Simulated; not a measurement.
**In3Sb: tests of the settings**

This session on In3Sb sets out to see how the mixing step moves the results, then see how the length of the Broyden history moves the results.

Program: an electronic-structure code. Level of theory: DFT PBEsol, scalar-relativistic, plane waves, PAW. These are calculated values, not measurements.

1 further run of the same task is left out (it didn't finish). Runs told in other sessions of the task aren't counted.

## (1) The starting structure

The structure is cubic, space group Pm-3m (No. 221). Conventional cell: a = 4.837 Å, b = 4.837 Å, c = 4.837 Å, α = 90.00°, β = 90.00°, γ = 90.00°. Around In (site symmetry 4/mmm) lie 8 In at 3.42 Å and 4 Sb at 3.42 Å. Around Sb (site symmetry m-3m) lie 12 In at 3.42 Å.

As a file:

```cif
data_structure
_symmetry_space_group_name_H-M 'P 1'
_symmetry_Int_Tables_number 1
_cell_length_a 4.8370
_cell_length_b 4.8370
_cell_length_c 4.8370
_cell_angle_alpha 90.000
_cell_angle_beta 90.000
_cell_angle_gamma 90.000
_cell_volume 113.17
loop_
_atom_site_label
_atom_site_type_symbol
_atom_site_fract_x
_atom_site_fract_y
_atom_site_fract_z
_atom_site_occupancy
In1 In 0.50000 0.50000 0.00000 1
In2 In 0.50000 0.00000 0.50000 1
In3 In 0.00000 0.50000 0.50000 1
Sb1 Sb 0.00000 0.00000 0.00000 1
```

Source of the structure: the Materials Project (structure only). It is taken as it stands there.

## (2) The base run, which the others are set against

Input file input.yaml:

```yaml
crystal:
  lattice:
    - [4.836962, 0.0, 0.0]
    - [0.0, 4.836962, 0.0]
    - [0.0, 0.0, 4.836962]
  atoms:
    - { symbol: In, position: [0.5, 0.5, 0.0] }
    - { symbol: In, position: [0.5, 0.0, 0.5] }
    - { symbol: In, position: [0.0, 0.5, 0.5] }
    - { symbol: Sb, position: [0.0, 0.0, 0.0] }
basis:
  ecutwfc: 420
kpoints:
  mp_grid: { grid: [10, 10, 10] }
hamiltonian:
  xc: pbesol
scf:
  occupations: { method: gaussian, width: 0.1 }
output:
  forces: true
  stress: true
  eigenvalues: true
  populations: true
  write_density: true
  write_potential: true
  elf: true
  volumetric_format: npy
```

It was run beforehand and gave: -5746.0333 eV/atom at zero smearing, pressure -2.70 GPa, largest force 0.000 eV/Å, no gap on the mesh, in 7 SCF cycles and 16 s.

## (3) Mixing step set to 0.05

input.yaml: that of step 2 with these lines changed.

```diff
@@ -18,2 +18,6 @@
   occupations: { method: gaussian, width: 0.1 }
+  mixing: { beta: 0.05 }
+  max_iter: 120
+  lower_state_search: "off"
+  initial_density: { chi_scale: 0, normalization: atom }
 output:
@@ -22,6 +26 @@
   eigenvalues: true
-  populations: true
-  write_density: true
-  write_potential: true
-  elf: true
-  volumetric_format: npy
```

Run with:

```sh
$ dft run input.yaml --threads 1 --pin off --max-ram 2560MiB --backend cpu --events-out ev --progress --plain --runs-dir out
```

What it wrote (excerpt; [...] marks lines left out):

```text
Warning: RAYON_NUM_THREADS=1 ignored (pool sized by the plan → 1); use --threads N
[...]
Pseudopotentials: kind: paw
Pseudopotential: In, paw, valence charge 13, recommended cutoff 420 eV (normal), In.paw
Pseudopotential: Sb, paw, valence charge 15, recommended cutoff 420 eV (normal), Sb.paw
Functional definition: PBEsol
[...]
Crystal: 4 atoms, lattice volume = 113.167 Å³
Basis set: ecut = 420 eV, 2205 PW (Γ), exchange–correlation on 72×72×72 points (8 copies of the dense FFT grid, shifted against one another)
Bands: 33, of which v1, the nominal top of the filled ones, is band 27 counted from 1 (26 counted from 0)
Symmetry: 48 space group operations
Space group: Pm-3m (ITA 221), of the structure as read, at distance tolerance 4.8e-5 Å
k-points: 56 of 1000
[...]
SCF iter   1: F=—  HF=-22984.282552 eV  |F-HF|=—  |Δ(HF+E_count)|=         —  Δρ=1.25e-2  dr2=3.81e-1  ethr=3.10e-3  ⟨swp⟩=7.2  Hψ=8265  notcnv=0  defer=2
[...]
SCF iter   8: F=-22984.139626 eV  HF=-22984.139626 eV  |F-HF|=1.86e-8  |Δ(HF+E_count)|=   1.42e-7  Δρ=6.17e-6  dr2=7.23e-8  ethr=1.85e-10  ⟨swp⟩=9.7  Hψ=8432  notcnv=0
[...]
SCF converged after 8 iterations
Free energy (F): -22984.139626 eV
[...]
E sigma→0 (E₀):  -22984.133187 eV
Entropy (-TS):   -0.012878 eV (-3.219 meV/atom)
Fermi energy:    9.299150 eV
[...]
--- Forces (eV/Å), atoms counted from 1 ---
  atom   1  In     0.00000000     0.00000000     0.00000000
  atom   2  In    -0.00000000    -0.00000000    -0.00000000
  atom   3  In     0.00000000     0.00000000     0.00000000
  atom   4  Sb     0.00000000     0.00000000     0.00000000
[...]
--- Stress (GPa, compression-positive) ---
       -2.700218       0.000000      -0.000000
        0.000000      -2.700218       0.000000
        0.000000      -0.000000      -2.700218
  P = ⅓ Tr σ = -2.7002 GPa (-27.002 kbar)
--- Band table (eV; the first three rows and the last of 56) ---
[...]
```

It took 20 s on 1 thread of Intel Xeon at 2.50GHz (Skylake/Cascade Lake), shared host; peak memory 0.47 GiB.

This run gives -5746.0333 eV/atom at zero smearing, pressure -2.70 GPa and no gap on the mesh.

## (4) Mixing step: 0.2

input.yaml: that of step 3 with these lines changed.

```diff
@@ -18,3 +18,3 @@
   occupations: { method: gaussian, width: 0.1 }
-  mixing: { beta: 0.05 }
+  mixing: { beta: 0.2 }
   max_iter: 120
```

Run with:

```sh
$ dft run input.yaml --threads 1 --pin off --max-ram 2560MiB --backend cpu --events-out ev --progress --plain --runs-dir out
```

What it wrote (excerpt; [...] marks lines left out):

```text
Warning: RAYON_NUM_THREADS=1 ignored (pool sized by the plan → 1); use --threads N
[...]
[... 4 set-up lines as earlier in the session ...]
[...]
Crystal: 4 atoms, lattice volume = 113.167 Å³
Basis set: ecut = 420 eV, 2205 PW (Γ), exchange–correlation on 72×72×72 points (8 copies of the dense FFT grid, shifted against one another)
Bands: 33, of which v1, the nominal top of the filled ones, is band 27 counted from 1 (26 counted from 0)
[... 2 set-up lines as earlier in the session ...]
k-points: 56 of 1000
[...]
SCF iter   1: F=—  HF=-22984.282552 eV  |F-HF|=—  |Δ(HF+E_count)|=         —  Δρ=1.25e-2  dr2=3.81e-1  ethr=3.10e-3  ⟨swp⟩=7.2  Hψ=8265  notcnv=0  defer=2
[...]
SCF iter   8: F=-22984.139626 eV  HF=-22984.139626 eV  |F-HF|=2.00e-9  |Δ(HF+E_count)|=   9.87e-8  Δρ=3.94e-6  dr2=1.98e-8  ethr=1.85e-10  ⟨swp⟩=9.3  Hψ=8199  notcnv=0
[...]
SCF converged after 8 iterations
Free energy (F): -22984.139626 eV
[...]
E sigma→0 (E₀):  -22984.133187 eV
Entropy (-TS):   -0.012877 eV (-3.219 meV/atom)
Fermi energy:    9.299154 eV
[...]
--- Forces (eV/Å), atoms counted from 1 ---
  atom   1  In     0.00000000    -0.00000000     0.00000000
  atom   2  In    -0.00000000    -0.00000000     0.00000000
  atom   3  In     0.00000000    -0.00000000     0.00000000
  atom   4  Sb    -0.00000000     0.00000000     0.00000000
[...]
--- Stress (GPa, compression-positive) ---
       -2.700126       0.000000       0.000000
        0.000000      -2.700126      -0.000000
        0.000000       0.000000      -2.700126
  P = ⅓ Tr σ = -2.7001 GPa (-27.001 kbar)
--- Band table (eV; the first three rows and the last of 56) ---
[...]
```

Run time: 27 s. Hardware: 1 thread of Intel Xeon at 2.50GHz (Skylake/Cascade Lake), shared host; peak memory 0.47 GiB.

Read-out: -5746.0333 eV/atom at zero smearing, pressure -2.70 GPa and no gap on the mesh.

## (5) Mixing step: 0.4

input.yaml: that of step 4 with these lines changed.

```diff
@@ -18,3 +18,3 @@
   occupations: { method: gaussian, width: 0.1 }
-  mixing: { beta: 0.2 }
+  mixing: { beta: 0.4 }
   max_iter: 120
```

Run with:

```sh
$ dft run input.yaml --threads 1 --pin off --max-ram 2560MiB --backend cpu --events-out ev --progress --plain --runs-dir out
```

What it wrote (excerpt; [...] marks lines left out):

```text
Warning: RAYON_NUM_THREADS=1 ignored (pool sized by the plan → 1); use --threads N
[...]
[... 4 set-up lines as earlier in the session ...]
[...]
Crystal: 4 atoms, lattice volume = 113.167 Å³
Basis set: ecut = 420 eV, 2205 PW (Γ), exchange–correlation on 72×72×72 points (8 copies of the dense FFT grid, shifted against one another)
Bands: 33, of which v1, the nominal top of the filled ones, is band 27 counted from 1 (26 counted from 0)
[... 2 set-up lines as earlier in the session ...]
k-points: 56 of 1000
[...]
SCF iter   1: F=—  HF=-22984.282552 eV  |F-HF|=—  |Δ(HF+E_count)|=         —  Δρ=1.25e-2  dr2=3.81e-1  ethr=3.10e-3  ⟨swp⟩=7.2  Hψ=8265  notcnv=0  defer=2
[...]
SCF iter   8: F=-22984.139626 eV  HF=-22984.139626 eV  |F-HF|=2.53e-9  |Δ(HF+E_count)|=   3.88e-8  Δρ=3.11e-6  dr2=1.18e-8  ethr=1.85e-10  ⟨swp⟩=9.4  Hψ=7076  notcnv=0
[...]
SCF converged after 8 iterations
Free energy (F): -22984.139626 eV
[...]
E sigma→0 (E₀):  -22984.133187 eV
Entropy (-TS):   -0.012877 eV (-3.219 meV/atom)
Fermi energy:    9.299156 eV
[...]
--- Forces (eV/Å), atoms counted from 1 ---
  atom   1  In     0.00000000     0.00000000    -0.00000000
  atom   2  In     0.00000000    -0.00000000    -0.00000000
  atom   3  In     0.00000000    -0.00000000     0.00000000
  atom   4  Sb    -0.00000000    -0.00000000    -0.00000000
[...]
--- Stress (GPa, compression-positive) ---
       -2.700111      -0.000000       0.000000
        0.000000      -2.700111       0.000000
        0.000000      -0.000000      -2.700111
  P = ⅓ Tr σ = -2.7001 GPa (-27.001 kbar)
--- Band table (eV; the first three rows and the last of 56) ---
[...]
```

Wall time 18 s (1 thread of Intel Xeon at 2.50GHz (Skylake/Cascade Lake), shared host); peak memory 0.47 GiB.

Result: -5746.0333 eV/atom at zero smearing, pressure -2.70 GPa and no gap on the mesh.

## (6) Mixing step: 0.6

input.yaml: that of step 5 with these lines changed.

```diff
@@ -18,3 +18,3 @@
   occupations: { method: gaussian, width: 0.1 }
-  mixing: { beta: 0.4 }
+  mixing: { beta: 0.6 }
   max_iter: 120
```

Run with:

```sh
$ dft run input.yaml --threads 1 --pin off --max-ram 2560MiB --backend cpu --events-out ev --progress --plain --runs-dir out
```

What it wrote (excerpt; [...] marks lines left out):

```text
Warning: RAYON_NUM_THREADS=1 ignored (pool sized by the plan → 1); use --threads N
[...]
[... 4 set-up lines as earlier in the session ...]
[...]
Crystal: 4 atoms, lattice volume = 113.167 Å³
Basis set: ecut = 420 eV, 2205 PW (Γ), exchange–correlation on 72×72×72 points (8 copies of the dense FFT grid, shifted against one another)
Bands: 33, of which v1, the nominal top of the filled ones, is band 27 counted from 1 (26 counted from 0)
[... 2 set-up lines as earlier in the session ...]
k-points: 56 of 1000
[...]
SCF iter   1: F=—  HF=-22984.282552 eV  |F-HF|=—  |Δ(HF+E_count)|=         —  Δρ=1.25e-2  dr2=3.81e-1  ethr=3.10e-3  ⟨swp⟩=7.2  Hψ=8265  notcnv=0  defer=2
[...]
SCF iter   7: F=-22984.139626 eV  HF=-22984.139626 eV  |F-HF|=1.41e-9  |Δ(HF+E_count)|=   3.81e-7  Δρ=7.83e-6  dr2=8.61e-8  ethr=1.85e-10  ⟨swp⟩=9.0  Hψ=9349  notcnv=0
[...]
SCF converged after 7 iterations
Free energy (F): -22984.139626 eV
[...]
E sigma→0 (E₀):  -22984.133187 eV
Entropy (-TS):   -0.012877 eV (-3.219 meV/atom)
Fermi energy:    9.299160 eV
[...]
--- Forces (eV/Å), atoms counted from 1 ---
  atom   1  In     0.00000000    -0.00000000    -0.00000000
  atom   2  In    -0.00000000    -0.00000000    -0.00000000
  atom   3  In     0.00000000    -0.00000000     0.00000000
  atom   4  Sb     0.00000000    -0.00000000     0.00000000
[...]
--- Stress (GPa, compression-positive) ---
       -2.700120       0.000000       0.000000
        0.000000      -2.700120      -0.000000
       -0.000000       0.000000      -2.700120
  P = ⅓ Tr σ = -2.7001 GPa (-27.001 kbar)
--- Band table (eV; the first three rows and the last of 56) ---
[...]
```

Run time: 23 s. Hardware: 1 thread of Intel Xeon at 2.50GHz (Skylake/Cascade Lake), shared host; peak memory 0.47 GiB.

Result: -5746.0333 eV/atom at zero smearing, pressure -2.70 GPa and no gap on the mesh.

## (7) Mixing step: 1

input.yaml: that of step 6 with these lines changed.

```diff
@@ -18,3 +18,3 @@
   occupations: { method: gaussian, width: 0.1 }
-  mixing: { beta: 0.6 }
+  mixing: { beta: 1.0 }
   max_iter: 120
```

Run with:

```sh
$ dft run input.yaml --threads 1 --pin off --max-ram 2560MiB --backend cpu --events-out ev --progress --plain --runs-dir out
```

What it wrote (excerpt; [...] marks lines left out):

```text
Warning: RAYON_NUM_THREADS=1 ignored (pool sized by the plan → 1); use --threads N
[...]
[... 4 set-up lines as earlier in the session ...]
[...]
Crystal: 4 atoms, lattice volume = 113.167 Å³
Basis set: ecut = 420 eV, 2205 PW (Γ), exchange–correlation on 72×72×72 points (8 copies of the dense FFT grid, shifted against one another)
Bands: 33, of which v1, the nominal top of the filled ones, is band 27 counted from 1 (26 counted from 0)
[... 2 set-up lines as earlier in the session ...]
k-points: 56 of 1000
[...]
SCF iter   1: F=—  HF=-22984.282552 eV  |F-HF|=—  |Δ(HF+E_count)|=         —  Δρ=1.25e-2  dr2=3.81e-1  ethr=3.10e-3  ⟨swp⟩=7.2  Hψ=8265  notcnv=0  defer=2
[...]
SCF iter   7: F=-22984.139626 eV  HF=-22984.139626 eV  |F-HF|=8.72e-9  |Δ(HF+E_count)|=   7.26e-8  Δρ=4.19e-6  dr2=2.58e-8  ethr=1.85e-10  ⟨swp⟩=9.4  Hψ=8129  notcnv=0
[...]
SCF converged after 7 iterations
Free energy (F): -22984.139626 eV
[...]
E sigma→0 (E₀):  -22984.133187 eV
Entropy (-TS):   -0.012877 eV (-3.219 meV/atom)
Fermi energy:    9.299164 eV
[...]
--- Forces (eV/Å), atoms counted from 1 ---
  atom   1  In     0.00000000     0.00000000     0.00000000
  atom   2  In     0.00000000    -0.00000000    -0.00000000
  atom   3  In     0.00000000    -0.00000000    -0.00000000
  atom   4  Sb     0.00000000    -0.00000000     0.00000000
[...]
--- Stress (GPa, compression-positive) ---
       -2.700103       0.000000       0.000000
        0.000000      -2.700103      -0.000000
        0.000000      -0.000000      -2.700103
  P = ⅓ Tr σ = -2.7001 GPa (-27.001 kbar)
--- Band table (eV; the first three rows and the last of 56) ---
[...]
```

Run time: 23 s. Hardware: 1 thread of Intel Xeon at 2.50GHz (Skylake/Cascade Lake), shared host; peak memory 0.47 GiB.

This run gives -5746.0333 eV/atom at zero smearing, pressure -2.70 GPa and no gap on the mesh.

## (8) The sweep of the mixing step side by side

Each run starts from the atoms' densities, without the program's better default start.

```
mixing step  converged  SCF cycles  energy above the lowest (meV/atom)  CPU time
       0.05        yes           8                                0.00      20 s
        0.2        yes           8                                0.00      27 s
        0.4        yes           8                                0.00      18 s
        0.6        yes           7                                0.00      23 s
          1        yes           7                                0.00      23 s
```

CPU times come from a shared host, so they are rough.

Residual dr2 (eV) at cycles 1, 3, 5 and 9:

```
mixing step        1        3        5     9
       0.05  3.8e-01  3.8e-02  4.5e-04  done
        0.2  3.8e-01  9.2e-03  2.1e-04  done
        0.4  3.8e-01  7.3e-03  8.6e-05  done
        0.6  3.8e-01  7.4e-03  8.4e-06  done
          1  3.8e-01  7.4e-03  3.4e-06  done
```

(Part 1 of 2 ends here.)
